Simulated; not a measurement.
# Na2Te: a line through a two-coordinate scan

How does the energy of Na2Te (Fm-3m, No. 225; 3 atoms in the cell) vary with strain +e along z and -e/2 along x and y, at amplitude of mode 4 (136 cm⁻¹) = −0.265 Å?

Computed with an electronic-structure code (DFT PBEsol, scalar-relativistic, plane waves, PAW, unless a step's input says otherwise).

### 1 The starting structure

It takes space group Fm-3m (No. 225, cubic). Conventional cell: a = 7.249 Å, b = 7.249 Å, c = 7.249 Å, α = 90.00°, β = 90.00°, γ = 90.00°. Na (site symmetry -43m) has 4 Te at 3.14 Å as nearest neighbours. Around Te (site symmetry m-3m) lie 8 Na at 3.14 Å.

As a file:

```
Na Te
1.0
     0.00000    3.62426    3.62426
     3.62426    0.00000    3.62426
     3.62426    3.62426    0.00000
Na Te
2 1
Cartesian
  1.8121 1.8121 1.8121
  5.4364 5.4364 5.4364
  0.0000 0.0000 0.0000
```

This cell was relaxed beforehand with the same method: volume 31.74 Å³/atom, gap on the mesh 2.02 eV.

### 2 Plan of the line

The energy is mapped over a normal mode and a strain (zone-centre modes of the cell shown) (x along [1 0 0], y along [0 1 0], z along [0 0 1] of the conventional cell).

First coordinate, amplitude of mode 4 (136 cm⁻¹), largest displacement in the unstrained cell: 11 values from −0.265 Å. Second coordinate, strain +e along z and -e/2 along x and y: 7 values from −7.00 %.

Nothing else is relaxed (the pattern is fixed in fractional coordinates). Energies count from the relaxed high-symmetry cell. Points are written as (first, second).

The modes come from a phonon run on the reference cell, made beforehand.

The patterns, per unit of each coordinate (Å):

```csv
atom,x1,y1,z1
Na1,1.000,0.000,0.000
Na2,1.000,0.000,0.000
Te3,-0.360,0.000,0.000
```

### 3 Grid point (−0.265 Å, −7.00 %)

Contents of input.yaml:

```yaml
crystal:
  lattice:
    - [0.0, 3.7511088289, 3.3705615564]
    - [3.7511088289, 0.0, 3.3705615564]
    - [3.7511088289, 3.7511088289, 0.0]
  atoms:
    - { symbol: Na, position: [0.2865591899, 0.2134408101, 0.2134408101] }
    - { symbol: Na, position: [0.7865591899, 0.7134408101, 0.7134408101] }
    - { symbol: Te, position: [-0.0131737828, 0.0131737828, 0.0131737828] }
basis:
  ecutwfc: 340.0
kpoints:
  mp_grid: { grid: [8, 8, 8] }
hamiltonian:
  xc: pbesol
scf:
  occupations: { method: gaussian, width: 0.05 }
output:
  forces: true
  stress: true
  eigenvalues: true
```

The run is started by

```sh
$ dft run input.yaml --threads 1 --pin off --max-ram 2048MiB --backend cpu --events-out ev --progress --plain --runs-dir out
```

Output (excerpt; [...] marks lines left out):

```text
Warning: basis.ecutwfc = 340 eV is below the records' recommended 420 eV, and the density's cutoff is lower with it unless basis.ecutrho_ratio is high enough to keep the records' density cutoff: compare with a run at a higher cutoff
Warning: RAYON_NUM_THREADS=1 ignored (pool sized by the plan → 1); use --threads N
[...]
Pseudopotentials: kind: paw
Pseudopotential: Na, paw, valence charge 9, recommended cutoff 420 eV (normal), Na.paw
Pseudopotential: Te, paw, valence charge 16, recommended cutoff 420 eV (normal), Te.paw
Functional definition: PBEsol
[...]
Crystal: 3 atoms, lattice volume = 94.853 Å³
Basis set: ecut = 340 eV, 1355 PW (Γ), exchange–correlation on 64×64×64 points (8 copies of the dense FFT grid, shifted against one another)
Bands: 21, of which v1, the nominal top of the filled ones, is band 17 counted from 1 (16 counted from 0)
Symmetry: 4 space group operations
Space group: Fmm2 (ITA 42), of the structure as read, at distance tolerance 4.6e-5 Å
k-points: 95 of 512 (time reversal used)
[...]
SCF iter   1: F=—  HF=-9855.739945 eV  |F-HF|=—  |Δ(HF+E_count)|=         —  Δρ=2.62e-3  dr2=5.64e-3  ethr=1.77e-3  ⟨swp⟩=6.1  Hψ=9446  notcnv=0
[...]
SCF iter   6: F=-9855.735969 eV  HF=-9855.735969 eV  |F-HF|=6.46e-9  |Δ(HF+E_count)|=   4.53e-9  Δρ=2.44e-6  dr2=5.44e-9  ethr=2.94e-10  ⟨swp⟩=6.1  Hψ=8519  notcnv=0
[...]
SCF converged after 6 iterations
Free energy (F): -9855.735969 eV
[...]
E sigma→0 (E₀):  -9855.735969 eV
Fermi energy:    3.905277 eV
[...]
--- Forces (eV/Å), atoms counted from 1 ---
  atom   1  Na     0.43780204     0.00000000     0.00000000
  atom   2  Na     0.43780204     0.00000000     0.00000000
  atom   3  Te    -0.87564048     0.00000000     0.00000000
[...]
--- Stress (GPa, compression-positive) ---
       -0.335494       0.000000       0.000000
        0.000000       0.625688       0.000000
        0.000000       0.000000       2.533197
  P = ⅓ Tr σ = 0.9411 GPa (9.411 kbar)
--- Band table (eV; the first three rows and the last of 95) ---
  k-point 0: bands = ["-47.8642", "-47.8602", "-31.6914", "-31.6843", "-31.6826", "-31.6789", "-31.6699", "-19.9963", "-19.9546", "-19.9487", "-19.9394", "-19.9363", "-19.9351", "-6.3828", "2.7829", "2.8560", "2.9583", "4.8522", "8.6365", "8.7197", "8.7416"]
[...]
```

Wall time 7.9 s (1 thread of Intel Xeon Platinum 8375C at 2.90GHz (Ice Lake), shared host); peak memory 0.51 GiB.

That is 211 meV from the zero.

### 4 Grid point (−0.265 Å, −4.67 %)

Changes to input.yaml since step 3:

```diff
@@ -2,5 +2,5 @@
   lattice:
-    - [0.0, 3.7511088289, 3.3705615564]
-    - [3.7511088289, 0.0, 3.3705615564]
-    - [3.7511088289, 3.7511088289, 0.0]
+    - [0.0, 3.708886203, 3.4550068083]
+    - [3.708886203, 0.0, 3.4550068083]
+    - [3.708886203, 3.708886203, 0.0]
   atoms:
```

The run is started by

```sh
$ dft run input.yaml --threads 1 --pin off --max-ram 2048MiB --backend cpu --events-out ev --progress --plain --runs-dir out
```

Output (excerpt; [...] marks lines left out):

```text
[...]
SCF converged after 6 iterations
Free energy (F): -9855.766561 eV
[...]
E sigma→0 (E₀):  -9855.766561 eV
Fermi energy:    3.873939 eV
[...]
--- Forces (eV/Å), atoms counted from 1 ---
  atom   1  Na     0.42883672    -0.00000000    -0.00000000
  atom   2  Na     0.42883672     0.00000000    -0.00000000
  atom   3  Te    -0.85770148     0.00000000     0.00000000
[...]
--- Stress (GPa, compression-positive) ---
       -0.162473       0.000000      -0.000000
        0.000000       0.781085       0.000000
       -0.000000       0.000000       2.063485
  P = ⅓ Tr σ = 0.8940 GPa (8.940 kbar)
--- Band table (eV; the first three rows and the last of 95) ---
  k-point 0: bands = ["-47.8617", "-47.8582", "-31.7078", "-31.7025", "-31.7009", "-31.6990", "-31.6910", "-19.9815", "-19.9550", "-19.9514", "-19.9385", "-19.9361", "-19.9342", "-6.4000", "2.7793", "2.8482", "2.9031", "4.8448", "8.6089", "8.6651", "8.6910"]
[...]
```

It took 8.1 s on 1 thread of Intel Xeon Platinum 8375C at 2.90GHz (Ice Lake), shared host; peak memory 0.5 GiB.

On the map this point reads 180 meV.

### 5 Point (−0.265 Å, −2.33 %)

Changes to input.yaml since step 4:

```diff
@@ -2,5 +2,5 @@
   lattice:
-    - [0.0, 3.708886203, 3.4550068083]
-    - [3.708886203, 0.0, 3.4550068083]
-    - [3.708886203, 3.708886203, 0.0]
+    - [0.0, 3.666482364, 3.5398144862]
+    - [3.666482364, 0.0, 3.5398144862]
+    - [3.666482364, 3.666482364, 0.0]
   atoms:
```

The run is started by

```sh
$ dft run input.yaml --threads 1 --pin off --max-ram 2048MiB --backend cpu --events-out ev --progress --plain --runs-dir out
```

Output (excerpt; [...] marks lines left out):

```text
[...]
SCF converged after 6 iterations
Free energy (F): -9855.787521 eV
[...]
E sigma→0 (E₀):  -9855.787521 eV
Fermi energy:    3.847218 eV
[...]
--- Forces (eV/Å), atoms counted from 1 ---
  atom   1  Na     0.41808652     0.00000000     0.00000000
  atom   2  Na     0.41808652    -0.00000000     0.00000000
  atom   3  Te    -0.83620565     0.00000000     0.00000000
[...]
--- Stress (GPa, compression-positive) ---
        0.015734       0.000000       0.000000
        0.000000       0.937483       0.000000
        0.000000       0.000000       1.585482
  P = ⅓ Tr σ = 0.8462 GPa (8.462 kbar)
--- Band table (eV; the first three rows and the last of 95) ---
  k-point 0: bands = ["-47.8610", "-47.8579", "-31.7164", "-31.7152", "-31.7119", "-31.7098", "-31.7047", "-19.9705", "-19.9575", "-19.9554", "-19.9393", "-19.9358", "-19.9348", "-6.4098", "2.7876", "2.8522", "2.8530", "4.8409", "8.5986", "8.6272", "8.6569"]
[...]
```

Run time: 8.2 s. Hardware: 1 thread of Intel Xeon Platinum 8375C at 2.90GHz (Ice Lake), shared host; peak memory 0.51 GiB.

On the map this point reads 159 meV.

### 6 Point (−0.265 Å, 0.00 %)

Changes to input.yaml since step 5:

```diff
@@ -2,5 +2,5 @@
   lattice:
-    - [0.0, 3.666482364, 3.5398144862]
-    - [3.666482364, 0.0, 3.5398144862]
-    - [3.666482364, 3.666482364, 0.0]
+    - [0.0, 3.6242597381, 3.6242597381]
+    - [3.6242597381, 0.0, 3.6242597381]
+    - [3.6242597381, 3.6242597381, 0.0]
   atoms:
```

The run is started by

```sh
$ dft run input.yaml --threads 1 --pin off --max-ram 2048MiB --backend cpu --events-out ev --progress --plain --runs-dir out
```

Output (excerpt; [...] marks lines left out):

```text
[...]
SCF converged after 6 iterations
Free energy (F): -9855.798587 eV
[...]
E sigma→0 (E₀):  -9855.798587 eV
Fermi energy:    3.854124 eV
[...]
--- Forces (eV/Å), atoms counted from 1 ---
  atom   1  Na     0.40580655     0.00000000    -0.00000000
  atom   2  Na     0.40580655     0.00000000     0.00000000
  atom   3  Te    -0.81165517     0.00000000     0.00000000
[...]
--- Stress (GPa, compression-positive) ---
        0.200869       0.000000       0.000000
        0.000000       1.097138      -0.000000
        0.000000      -0.000000       1.097138
  P = ⅓ Tr σ = 0.7984 GPa (7.984 kbar)
--- Band table (eV; the first three rows and the last of 59) ---
  k-point 0: bands = ["-47.8621", "-47.8590", "-31.7205", "-31.7173", "-31.7173", "-31.7117", "-31.7106", "-19.9623", "-19.9623", "-19.9611", "-19.9408", "-19.9359", "-19.9359", "-6.4123", "2.8079", "2.8079", "2.8684", "4.8399", "8.6052", "8.6052", "8.6387"]
[...]
```

Run time: 5.5 s. Hardware: 1 thread of Intel Xeon Platinum 8375C at 2.90GHz (Ice Lake), shared host; peak memory 0.46 GiB.

Energy on the map's scale: 148 meV.

### 7 Point (−0.265 Å, 2.33 %)

Changes to input.yaml since step 6:

```diff
@@ -2,5 +2,5 @@
   lattice:
-    - [0.0, 3.6242597381, 3.6242597381]
-    - [3.6242597381, 0.0, 3.6242597381]
-    - [3.6242597381, 3.6242597381, 0.0]
+    - [0.0, 3.5820371122, 3.70870499]
+    - [3.5820371122, 0.0, 3.70870499]
+    - [3.5820371122, 3.5820371122, 0.0]
   atoms:
```

The run is started by

```sh
$ dft run input.yaml --threads 1 --pin off --max-ram 2048MiB --backend cpu --events-out ev --progress --plain --runs-dir out
```

Output (excerpt; [...] marks lines left out):

```text
Warning: basis.ecutwfc = 340 eV is below the records' recommended 420 eV, and the density's cutoff is lower with it unless basis.ecutrho_ratio is high enough to keep the records' density cutoff: compare with a run at a higher cutoff
Warning: RAYON_NUM_THREADS=1 ignored (pool sized by the plan → 1); use --threads N
[...]
[... 4 set-up lines as earlier in the session ...]
[...]
Crystal: 3 atoms, lattice volume = 95.173 Å³
Basis set: ecut = 340 eV, 1387 PW (Γ), exchange–correlation on 64×64×64 points (8 copies of the dense FFT grid, shifted against one another)
Bands: 21, of which v1, the nominal top of the filled ones, is band 17 counted from 1 (16 counted from 0)
[... 2 set-up lines as earlier in the session ...]
k-points: 95 of 512 (time reversal used)
[...]
SCF iter   1: F=—  HF=-9855.803675 eV  |F-HF|=—  |Δ(HF+E_count)|=         —  Δρ=2.60e-3  dr2=5.41e-3  ethr=1.77e-3  ⟨swp⟩=6.0  Hψ=9385  notcnv=0
[...]
SCF iter   6: F=-9855.799722 eV  HF=-9855.799722 eV  |F-HF|=8.23e-9  |Δ(HF+E_count)|=   2.63e-9  Δρ=2.38e-6  dr2=4.50e-9  ethr=2.94e-10  ⟨swp⟩=6.1  Hψ=7984  notcnv=0
[...]
SCF converged after 6 iterations
Free energy (F): -9855.799722 eV
[...]
E sigma→0 (E₀):  -9855.799722 eV
Fermi energy:    3.868559 eV
[...]
--- Forces (eV/Å), atoms counted from 1 ---
  atom   1  Na     0.39213877     0.00000000     0.00000000
  atom   2  Na     0.39213877    -0.00000000     0.00000000
  atom   3  Te    -0.78431803     0.00000000     0.00000000
[...]
--- Stress (GPa, compression-positive) ---
        0.396213       0.000000       0.000000
        0.000000       1.264105       0.000000
        0.000000       0.000000       0.589492
  P = ⅓ Tr σ = 0.7499 GPa (7.499 kbar)
--- Band table (eV; the first three rows and the last of 95) ---
  k-point 0: bands = ["-47.8647", "-47.8615", "-31.7186", "-31.7157", "-31.7112", "-31.7107", "-31.7047", "-19.9688", "-19.9681", "-19.9572", "-19.9444", "-19.9383", "-19.9371", "-6.4073", "2.7669", "2.8402", "2.8966", "4.8406", "8.5982", "8.6274", "8.6354"]
[...]
```

Wall time 8.6 s (1 thread of Intel Xeon Platinum 8375C at 2.90GHz (Ice Lake), shared host); peak memory 0.51 GiB.

That is 147 meV from the zero.

### 8 The run at (−0.265 Å, 4.67 %)

Changes to input.yaml since step 7:

```diff
@@ -2,5 +2,5 @@
   lattice:
-    - [0.0, 3.5820371122, 3.70870499]
-    - [3.5820371122, 0.0, 3.70870499]
-    - [3.5820371122, 3.5820371122, 0.0]
+    - [0.0, 3.5396332732, 3.7935126679]
+    - [3.5396332732, 0.0, 3.7935126679]
+    - [3.5396332732, 3.5396332732, 0.0]
   atoms:
```

The run is started by

```sh
$ dft run input.yaml --threads 1 --pin off --max-ram 2048MiB --backend cpu --events-out ev --progress --plain --runs-dir out
```

Output (excerpt; [...] marks lines left out):

```text
[...]
SCF converged after 6 iterations
Free energy (F): -9855.791178 eV
[...]
E sigma→0 (E₀):  -9855.791178 eV
Fermi energy:    3.889820 eV
[...]
--- Forces (eV/Å), atoms counted from 1 ---
  atom   1  Na     0.37722864    -0.00000000     0.00000000
  atom   2  Na     0.37722864     0.00000000     0.00000000
  atom   3  Te    -0.75448867     0.00000000     0.00000000
[...]
--- Stress (GPa, compression-positive) ---
        0.607643       0.000000       0.000000
        0.000000       1.444478       0.000000
        0.000000       0.000000       0.056378
  P = ⅓ Tr σ = 0.7028 GPa (7.028 kbar)
--- Band table (eV; the first three rows and the last of 95) ---
  k-point 0: bands = ["-47.8682", "-47.8649", "-31.7088", "-31.7061", "-31.7031", "-31.6958", "-31.6902", "-19.9762", "-19.9758", "-19.9547", "-19.9480", "-19.9395", "-19.9380", "-6.3949", "2.7299", "2.8852", "2.9376", "4.8420", "8.6061", "8.6469", "8.6651"]
[...]
```

Wall time 8.8 s (1 thread of Intel Xeon Platinum 8375C at 2.90GHz (Ice Lake), shared host); peak memory 0.51 GiB.

On the map this point reads 156 meV.

### 9 The run at (−0.265 Å, 7.00 %)

Changes to input.yaml since step 8:

```diff
@@ -2,5 +2,5 @@
   lattice:
-    - [0.0, 3.5396332732, 3.7935126679]
-    - [3.5396332732, 0.0, 3.7935126679]
-    - [3.5396332732, 3.5396332732, 0.0]
+    - [0.0, 3.4974106473, 3.8779579198]
+    - [3.4974106473, 0.0, 3.8779579198]
+    - [3.4974106473, 3.4974106473, 0.0]
   atoms:
```

The run is started by

```sh
$ dft run input.yaml --threads 1 --pin off --max-ram 2048MiB --backend cpu --events-out ev --progress --plain --runs-dir out
```

Output (excerpt; [...] marks lines left out):

```text
Warning: basis.ecutwfc = 340 eV is below the records' recommended 420 eV, and the density's cutoff is lower with it unless basis.ecutrho_ratio is high enough to keep the records' density cutoff: compare with a run at a higher cutoff
Warning: RAYON_NUM_THREADS=1 ignored (pool sized by the plan → 1); use --threads N
[...]
[... 4 set-up lines as earlier in the session ...]
[...]
Crystal: 3 atoms, lattice volume = 94.869 Å³
Basis set: ecut = 340 eV, 1355 PW (Γ), exchange–correlation on 64×64×60 points (8 copies of the dense FFT grid, shifted against one another)
Bands: 21, of which v1, the nominal top of the filled ones, is band 17 counted from 1 (16 counted from 0)
[... 2 set-up lines as earlier in the session ...]
k-points: 95 of 512 (time reversal used)
[...]
SCF iter   1: F=—  HF=-9855.775881 eV  |F-HF|=—  |Δ(HF+E_count)|=         —  Δρ=2.59e-3  dr2=5.06e-3  ethr=1.77e-3  ⟨swp⟩=6.0  Hψ=9382  notcnv=0
[...]
SCF iter   6: F=-9855.772210 eV  HF=-9855.772210 eV  |F-HF|=5.76e-9  |Δ(HF+E_count)|=   7.85e-9  Δρ=2.17e-6  dr2=3.43e-9  ethr=2.94e-10  ⟨swp⟩=6.1  Hψ=7983  notcnv=0
[...]
SCF converged after 6 iterations
Free energy (F): -9855.772210 eV
[...]
E sigma→0 (E₀):  -9855.772210 eV
Fermi energy:    3.916974 eV
[...]
--- Forces (eV/Å), atoms counted from 1 ---
  atom   1  Na     0.36140121    -0.00000000     0.00000000
  atom   2  Na     0.36140121     0.00000000     0.00000000
  atom   3  Te    -0.72283733     0.00000000     0.00000000
[...]
--- Stress (GPa, compression-positive) ---
        0.835002       0.000000       0.000000
        0.000000       1.639195       0.000000
        0.000000       0.000000      -0.503832
  P = ⅓ Tr σ = 0.6568 GPa (6.568 kbar)
--- Band table (eV; the first three rows and the last of 95) ---
  k-point 0: bands = ["-47.8729", "-47.8692", "-31.6916", "-31.6892", "-31.6880", "-31.6734", "-31.6681", "-19.9851", "-19.9849", "-19.9564", "-19.9532", "-19.9402", "-19.9394", "-6.3752", "2.6967", "2.9424", "2.9910", "4.8429", "8.6276", "8.6721", "8.7166"]
[...]
```

Run time: 8.8 s. Hardware: 1 thread of Intel Xeon Platinum 8375C at 2.90GHz (Ice Lake), shared host; peak memory 0.5 GiB.

Energy on the map's scale: 175 meV.

### 10 What came out

```
strain +e along z and -e/2 along x and y (%)  step  energy (meV)  slope (meV per %)  pressure (GPa)  band gap on the k-mesh (eV)  largest force on an atom (eV/Å)
                                       −7.00     3           211              −15.3            0.94                        1.894                            0.876
                                       −4.67     4           180              −11.0            0.89                        1.942                            0.858
                                       −2.33     5           159               −6.8            0.85                        1.988                            0.836
                                        0.00     6           148               −2.7            0.80                        1.972                            0.812
                                        2.33     7           147                1.6            0.75                        1.944                            0.784
                                        4.67     8           156                5.9            0.70                        1.904                            0.754
                                        7.00     9           175               10.4            0.66                        1.852                            0.723
```

Energies count from the relaxed high-symmetry cell. Slopes come from the forces and the stress, not from differences of energies.

In words: Along the line the energy is lowest at 2.33 %, 147 meV from the zero. The highest point, at −7.00 %, lies 64 meV above the lowest. This is one cut through a surface in two coordinates; the map's lowest point lies off it. The cutoff or the k-mesh is coarse on purpose, so the map is rough. A rigid map gives upper bounds: relaxing the other coordinates can only lower a point. Spin-orbit coupling is left out, which matters for the bands of Te. In some runs cutoff or mesh lie under the advised values, so their numbers carry a basis error.
